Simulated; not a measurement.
**C2H6InO radical: a spread of methods and bases**

Aim: run C2H6InO radical under a spread of inputs, and see what each costs and gives.

Method: the settings change from run to run; program: unnamed code, Gaussian basis.

**1. The geometry**

An earlier PBE0-D4 in a triple-zeta def2 set relaxation fixed the geometry. In takes a core potential in def2 sets; no spin-orbit term is included.

10 atoms, charge 0, spin multiplicity 2.

Atoms are counted from 1 here; the program's logs count them from 0.

Bond lengths: C1–In2 2.113 Å, C1–H5 1.087 Å, C1–H6 1.087 Å, In2–C3 2.132 Å, In2–O4 2.002 Å, C3–H7 1.091 Å, C3–H8 1.089 Å, C3–H9 1.090 Å, O4–H10 0.959 Å. Angles: In2–C1–H5 122.5°, In2–C1–H6 123.6°, H5–C1–H6 113.9°, C1–In2–C3 134.9°, C1–In2–O4 113.7°, C3–In2–O4 111.5°, In2–C3–H7 110.2°, In2–C3–H8 108.8°, In2–C3–H9 110.8°, H7–C3–H8 109.1°, H7–C3–H9 108.3°, H8–C3–H9 109.5°, In2–O4–H10 113.9°.

**2. wB97M-V/def2-TZVP**

This run has finite nuclei, high accuracy.

in.yaml

```yaml
crystal:
  periodic: [false, false, false]
  atoms:
    - {symbol: C, position_ang: [-1.568389, 1.308581, -0.676421]}
    - {symbol: In, position_ang: [0.102241, 0.107166, -0.195422]}
    - {symbol: C, position_ang: [0.542093, -1.317805, 1.328524]}
    - {symbol: O, position_ang: [1.647064, 0.341110, -1.447602]}
    - {symbol: H, position_ang: [-1.576051, 1.984258, -1.527965]}
    - {symbol: H, position_ang: [-2.492418, 1.311361, -0.104310]}
    - {symbol: H, position_ang: [-0.074478, -2.208685, 1.200645]}
    - {symbol: H, position_ang: [1.592629, -1.597170, 1.256472]}
    - {symbol: H, position_ang: [0.342926, -0.901907, 2.316707]}
    - {symbol: H, position_ang: [1.484394, 0.973090, -2.150650]}
basis:
  gaussian: {orbitals: def2-TZVP, nuclear_model: gaussian}
magnetization: {spin_polarized: true, initial_magnetization: 1}
hamiltonian: {xc: {name: wB97M-V}}
accuracy: high
```

Started as:

```console
$ dft run in.yaml --threads 4 --pin off --events-out ev --progress --plain --max-ram 10444MiB
```

Log:

```text
Functional definition: wB97M-V
  name "wB97M-V"
  cite "Mardirossian & Head-Gordon, J. Chem. Phys. 144, 214110 (2016) doi:10.1063/1.4952647"
  cite "Becke, J. Chem. Phys. 107, 8554 (1997) doi:10.1063/1.475007"
  cite "Vydrov & Van Voorhis, J. Chem. Phys. 133, 244103 (2010) doi:10.1063/1.3521275"
  # Of w^i u^j: cxij and so on, Table III.
  parameter omega = 0.3/bohr
  parameter cx = 0.15
  parameter cx01 = 1.007
  parameter cx10 = 0.259
  parameter css00 = 0.443
  parameter css04 = -1.437
  parameter css10 = -4.535
  parameter css20 = -3.390
  parameter css43 = 4.278
  parameter cos00 = 1.000
  parameter cos10 = 1.358
  parameter cos20 = 2.924
  parameter cos21 = -8.812
  parameter cos60 = -1.390
  parameter cos61 = 9.142
  parameter b = 6.0
  parameter c = 0.01
  gx(w, u) = 1 - cx + cx01*u + cx10*w
  gss(w, u) = css00 + css04*u^4 + css10*w + css20*w^2 + css43*w^4*u^3
  gos(w, u) = cos00 + cos10*w + (cos20 + cos21*u)*w^2 + (cos60 + cos61*u)*w^6
  exchange = spin_sum(e_x_unif_sr(omega)*gx(b97_w, b97_u_x)) + cx*exact_x_sr(omega) + exact_x_lr(omega)
  correlation = spin_sum(e_c_pw_mod_same_spin*gss(b97_w, b97_u_same))
      + integral(e_c_pw_mod_opposite_spin*gos(b97_w_opposite, b97_u_opposite)) + vv10(b, c)
3421 factors; integrals over basis functions are off by at most 2.0e-8 eV
519 factors; integrals over basis functions are off by at most 2.0e-9 eV
mean field evaluation 1: about -9380.6223 eV, gradient 4.8e1 eV
mean field evaluation 2: about -9377.4197 eV, gradient 5.8e1 eV
mean field evaluation 4: about -9389.5368 eV, gradient 1.8e0 eV
mean field evaluation 8: about -9389.6155 eV, gradient 1.7e-1 eV
mean field evaluation 16: about -9389.6159 eV, gradient 4.8e-4 eV
mean field evaluation 32: about -9389.6159 eV, gradient 6.7e-8 eV
mean field -9389.61585320 eV, -345.0620180949 hartree, gradient 6.7e-8 eV, S^2 0.754022; 0 other end points of the search recorded, 0 dependent functions left out
reference -9389.61586050 eV, -345.0620183633 hartree; 24, 23 occupied and 155, 156 virtual orbitals, 3421 factors
Total energy: -9389.61586050 eV, -345.0620183633 hartree
```

It took 66 s on 4 threads of Arm Neoverse V1, shared host; peak memory 2.1 GiB.

⟨S²⟩ 0.754.

**3. B2GP-PLYP/def2-TZVPP**

in.yaml: that of step 2 with these lines changed.

```diff
@@ -14,5 +14,5 @@
 basis:
-  gaussian: {orbitals: def2-TZVP, nuclear_model: gaussian}
+  gaussian: {orbitals: def2-TZVPP}
 magnetization: {spin_polarized: true, initial_magnetization: 1}
-hamiltonian: {xc: {name: wB97M-V}}
-accuracy: high
+hamiltonian: {xc: {name: B2GP-PLYP}}
+output: {forces: true}
```

The command is unchanged.

Log:

```text
Functional definition: B2GP-PLYP
  name "B2GP-PLYP"
  cite "Karton, Tarnopolsky, Lamère, Schatz & Martin, J. Phys. Chem. A 112, 12868 (2008) doi:10.1021/jp801805p"
  cite "Becke, Phys. Rev. A 38, 3098 (1988) doi:10.1103/PhysRevA.38.3098"
  cite "Lee, Yang & Parr, Phys. Rev. B 37, 785 (1988) doi:10.1103/PhysRevB.37.785"
  parameter a = 0.65
  parameter c = 0.36
  exchange = (1 - a)*b88_x + a*exact_x
  correlation = (1 - c)*lyp_c + c*(mp2_os + mp2_ss)
1518 factors; integrals over basis functions are off by at most 1.2e-3 eV
mean field evaluation 1: about -9364.0884 eV, gradient 4.5e1 eV
mean field evaluation 2: about -9364.1288 eV, gradient 4.5e1 eV
mean field evaluation 4: about -9371.7065 eV, gradient 7.5e0 eV
mean field evaluation 8: about -9371.9381 eV, gradient 3.9e-1 eV
mean field evaluation 16: about -9371.9396 eV, gradient 2.0e-3 eV
mean field -9371.93956201 eV, -344.4124263750 hartree, gradient 4.5e-6 eV, S^2 0.757696; 0 other end points of the search recorded, 0 dependent functions left out
7 core orbitals not correlated: weight in the atoms' cores, before any rotation towards them, 1.000 or more for the frozen orbitals, at most 0.000 for the correlated occupied ones
reference -9371.93970309 eV, -344.4124315596 hartree; 17, 16 occupied and 203, 204 virtual orbitals, 1518 factors
second order -26.89452728 eV of doubles, -0.00000000 eV of singles
the calculation of the forces begins
Total energy: -9381.62173291 eV, -344.7682395927 hartree
Atom 0 at    -1.568389     1.308581    -0.676421 Å, force    -0.175455     0.116873    -0.040045 eV/Å
Atom 1 at     0.102241     0.107166    -0.195422 Å, force    -0.027384     0.011457     0.003873 eV/Å
Atom 2 at     0.542093    -1.317805     1.328524 Å, force     0.047940    -0.133399     0.134468 eV/Å
Atom 3 at     1.647064     0.341110    -1.447602 Å, force     0.006788     0.065498    -0.087294 eV/Å
Atom 4 at    -1.576051     1.984258    -1.527965 Å, force    -0.003183    -0.117187     0.150785 eV/Å
Atom 5 at    -2.492418     1.311361    -0.104310 Å, force     0.158446     0.007721    -0.108418 eV/Å
Atom 6 at    -0.074478    -2.208685     1.200645 Å, force     0.087560     0.128543     0.017052 eV/Å
Atom 7 at     1.592629    -1.597170     1.256472 Å, force    -0.154927     0.040623     0.014091 eV/Å
Atom 8 at     0.342926    -0.901907     2.316707 Å, force     0.030789    -0.058964    -0.143783 eV/Å
Atom 9 at     1.484394     0.973090    -2.150650 Å, force     0.029427    -0.061167     0.059271 eV/Å
Dipole moment:    -0.439141     0.088080     0.157384 e Å
```

Run time: 23 s. Hardware: 4 threads of Arm Neoverse V1, shared host; peak memory 1.2 GiB.

Largest force 0.215 eV/Å, dipole 2.28 D, ⟨S²⟩ 0.758.

**4. SVWN5/def2-TZVP**

Options: restricted open-shell orbitals, a point charge of 0.50 e beside it.

in.yaml: that of step 3 with these lines changed.

```diff
@@ -14,5 +14,4 @@
 basis:
-  gaussian: {orbitals: def2-TZVPP}
-magnetization: {spin_polarized: true, initial_magnetization: 1}
-hamiltonian: {xc: {name: B2GP-PLYP}}
-output: {forces: true}
+  gaussian: {orbitals: def2-TZVP, point_charges: [{charge: 0.50, position_ang: [5.903, 0.255, -0.493]}]}
+magnetization: {spin_polarized: false, initial_magnetization: 1}
+hamiltonian: {xc: {name: SVWN5}}
```

Launched as before.

Log:

```text
Functional definition: SVWN5
  name "SVWN5"
  cite "Dirac, Proc. Camb. Phil. Soc. 26, 376 (1930) doi:10.1017/S0305004100016108"
  cite "Slater, Phys. Rev. 81, 385 (1951) doi:10.1103/PhysRev.81.385"
  cite "Vosko, Wilk & Nusair, Can. J. Phys. 58, 1200 (1980) doi:10.1139/p80-159"
  exchange = slater_x
  correlation = vwn5_c
1163 factors; their error is unknown
mean field evaluation 1: about -9325.4970 eV, gradient 1.1e2 eV
mean field evaluation 2: about -9223.8345 eV, gradient 2.1e2 eV
mean field evaluation 4: about -9348.4016 eV, gradient 1.7e1 eV
mean field evaluation 8: about -9349.2123 eV, gradient 2.6e-1 eV
mean field evaluation 16: about -9349.1854 eV, gradient 8.2e-4 eV
mean field evaluation 32: about -9294.5552 eV, gradient 8.4e1 eV
mean field -9349.18537605 eV, -343.5762254643 hartree, gradient 6.0e-5 eV, S^2 0.750000; 2 other end points of the search recorded, 0 dependent functions left out
reference -9349.18543151 eV, -343.5762275025 hartree; 24, 23 occupied and 155, 156 virtual orbitals, 1163 factors
Total energy: -9349.18543151 eV, -343.5762275025 hartree
```

Wall time 2.5 s (4 threads of Arm Neoverse V1, shared host); peak memory 0.32 GiB.

**5. wPBEh/def2-mTZVP**

Options: atoms shaken by 0.08 Å, density fitting with def2-universal-jkfit, high accuracy.

in.yaml

```yaml
crystal:
  periodic: [false, false, false]
  atoms:
    - {symbol: C, position_ang: [-1.457586, 1.421487, -0.687001]}
    - {symbol: In, position_ang: [0.076630, 0.155062, -0.359655]}
    - {symbol: C, position_ang: [0.561285, -1.311073, 1.421166]}
    - {symbol: O, position_ang: [1.689405, 0.251786, -1.475513]}
    - {symbol: H, position_ang: [-1.601388, 1.888552, -1.454490]}
    - {symbol: H, position_ang: [-2.490287, 1.358300, -0.081536]}
    - {symbol: H, position_ang: [-0.188843, -2.396879, 1.067983]}
    - {symbol: H, position_ang: [1.540925, -1.557003, 1.249283]}
    - {symbol: H, position_ang: [0.382794, -0.928300, 2.173715]}
    - {symbol: H, position_ang: [1.459991, 0.831306, -2.249740]}
basis:
  gaussian: {orbitals: def2-mTZVP, fitting: {mean_field: def2-universal-jkfit}}
magnetization: {spin_polarized: true, initial_magnetization: 1}
hamiltonian: {xc: {name: wPBEh}}
accuracy: high
```

Same command.

Log:

```text
Functional definition: wPBEh
  name "wPBEh"
  cite "Heyd, Scuseria & Ernzerhof, J. Chem. Phys. 118, 8207 (2003) doi:10.1063/1.1564060"
  cite "Krukau, Vydrov, Izmaylov & Scuseria, J. Chem. Phys. 125, 224106 (2006) doi:10.1063/1.2404663"
  cite "Heyd & Scuseria, J. Chem. Phys. 120, 7274 (2004) doi:10.1063/1.1668634"
  cite "Ernzerhof & Perdew, J. Chem. Phys. 109, 3313 (1998) doi:10.1063/1.476928"
  cite "Perdew, Burke & Ernzerhof, Phys. Rev. Lett. 77, 3865 (1996) doi:10.1103/PhysRevLett.77.3865"
  parent pbe
  parameter a = 0.25
  parameter omega = 0.11/bohr
  exchange = wpbe_x - a*pbe_x_sr(omega) + a*exact_x_sr(omega)
  correlation = pbe_c
553 factors; integrals over basis functions are off by at most 8.8e-1 eV
553 factors; integrals over basis functions are off by at most 2.2e-9 eV
mean field evaluation 1: about -9365.6939 eV, gradient 6.6e1 eV
mean field evaluation 2: about -9312.1560 eV, gradient 1.2e2 eV
mean field evaluation 4: about -9383.9850 eV, gradient 7.6e0 eV
mean field evaluation 8: about -9384.2901 eV, gradient 5.3e-2 eV
mean field evaluation 16: about -9384.2888 eV, gradient 1.3e-4 eV
mean field -9384.28882285 eV, -344.8662533402 hartree, gradient 3.7e-8 eV, S^2 0.754887; 0 other end points of the search recorded, 0 dependent functions left out
reference -9384.28882906 eV, -344.8662535685 hartree; 24, 23 occupied and 92, 93 virtual orbitals, 553 factors
Total energy: -9384.28882906 eV, -344.8662535685 hartree
```

Wall time 4.9 s (4 threads of Arm Neoverse V1, shared host); peak memory 0.43 GiB.

⟨S²⟩ 0.755.

**6. PBE0-DH/x2c-TZVPPall**

Set apart from the defaults: charge +1, multiplicity 1.

in.yaml

```yaml
crystal:
  periodic: [false, false, false]
  atoms:
    - {symbol: C, position_ang: [-1.568389, 1.308581, -0.676421]}
    - {symbol: In, position_ang: [0.102241, 0.107166, -0.195422]}
    - {symbol: C, position_ang: [0.542093, -1.317805, 1.328524]}
    - {symbol: O, position_ang: [1.647064, 0.341110, -1.447602]}
    - {symbol: H, position_ang: [-1.576051, 1.984258, -1.527965]}
    - {symbol: H, position_ang: [-2.492418, 1.311361, -0.104310]}
    - {symbol: H, position_ang: [-0.074478, -2.208685, 1.200645]}
    - {symbol: H, position_ang: [1.592629, -1.597170, 1.256472]}
    - {symbol: H, position_ang: [0.342926, -0.901907, 2.316707]}
    - {symbol: H, position_ang: [1.484394, 0.973090, -2.150650]}
basis:
  gaussian: {orbitals: x2c-TZVPPall}
total_charge: 1
hamiltonian: {xc: {name: PBE0-DH}}
output: {forces: true}
```

Launched as before.

Log:

```text
Functional definition: PBE0-DH
  name "PBE0-DH"
  cite "Brémond & Adamo, J. Chem. Phys. 135, 024106 (2011) doi:10.1063/1.3604569"
  cite "Perdew, Burke & Ernzerhof, Phys. Rev. Lett. 77, 3865 (1996) doi:10.1103/PhysRevLett.77.3865"
  parameter a = 1/2
  parameter c = 1/8
  exchange = (1 - a)*pbe_x + a*exact_x
  correlation = (1 - c)*pbe_c + c*(mp2_os + mp2_ss)
1623 factors; integrals over basis functions are off by at most 1.2e-3 eV
mean field evaluation 1: about -164205.0984 eV, gradient 9.1e1 eV
mean field evaluation 2: about -164205.1659 eV, gradient 9.1e1 eV
mean field evaluation 4: about -164215.4604 eV, gradient 4.6e1 eV
mean field evaluation 8: about -164220.8920 eV, gradient 4.4e-1 eV
mean field evaluation 16: about -164220.9125 eV, gradient 1.4e-3 eV
mean field evaluation 32: about -164158.1987 eV, gradient 8.3e1 eV
mean field -164220.91246067 eV, -6035.0072199971 hartree, gradient 1.5e-6 eV, S^2 0.000000; 1 other end points of the search recorded, 0 dependent functions left out; unrestricted orbitals would lower it
21 core orbitals not correlated: weight in the atoms' cores, before any rotation towards them, 1.000 or more for the frozen orbitals, at most 0.000 for the correlated occupied ones
reference -164220.91248313 eV, -6035.0072208224 hartree; 16, 16 occupied and 200, 200 virtual orbitals, 1623 factors
second order -28.63596100 eV of doubles, -0.00000000 eV of singles
the calculation of the forces begins
Total energy: -164224.49197825 eV, -6035.1387648420 hartree
Relativity: scalar
Atom 0 at    -1.568389     1.308581    -0.676421 Å, force    -1.061355     0.873096    -0.450340 eV/Å
Atom 1 at     0.102241     0.107166    -0.195422 Å, force     2.699583    -1.737891     0.524781 eV/Å
Atom 2 at     0.542093    -1.317805     1.328524 Å, force    -0.294137    -0.005423     0.187091 eV/Å
Atom 3 at     1.647064     0.341110    -1.447602 Å, force    -1.150403     0.352269     0.265429 eV/Å
Atom 4 at    -1.576051     1.984258    -1.527965 Å, force    -0.227484     0.141091    -0.036350 eV/Å
Atom 5 at    -2.492418     1.311361    -0.104310 Å, force    -0.172082     0.140245    -0.067344 eV/Å
Atom 6 at    -0.074478    -2.208685     1.200645 Å, force     0.050592     0.164367    -0.038605 eV/Å
Atom 7 at     1.592629    -1.597170     1.256472 Å, force    -0.139554     0.193740    -0.170766 eV/Å
Atom 8 at     0.342926    -0.901907     2.316707 Å, force     0.010790    -0.019386    -0.168956 eV/Å
Atom 9 at     1.484394     0.973090    -2.150650 Å, force     0.284050    -0.102108    -0.044940 eV/Å
Dipole moment:    -1.456738     0.811302    -0.126014 e Å
```

Run time: 21 s. Hardware: 4 threads of Arm Neoverse V1, shared host; peak memory 0.86 GiB.

Largest force 3.253 eV/Å.

(Part 1 of 2 ends here.)
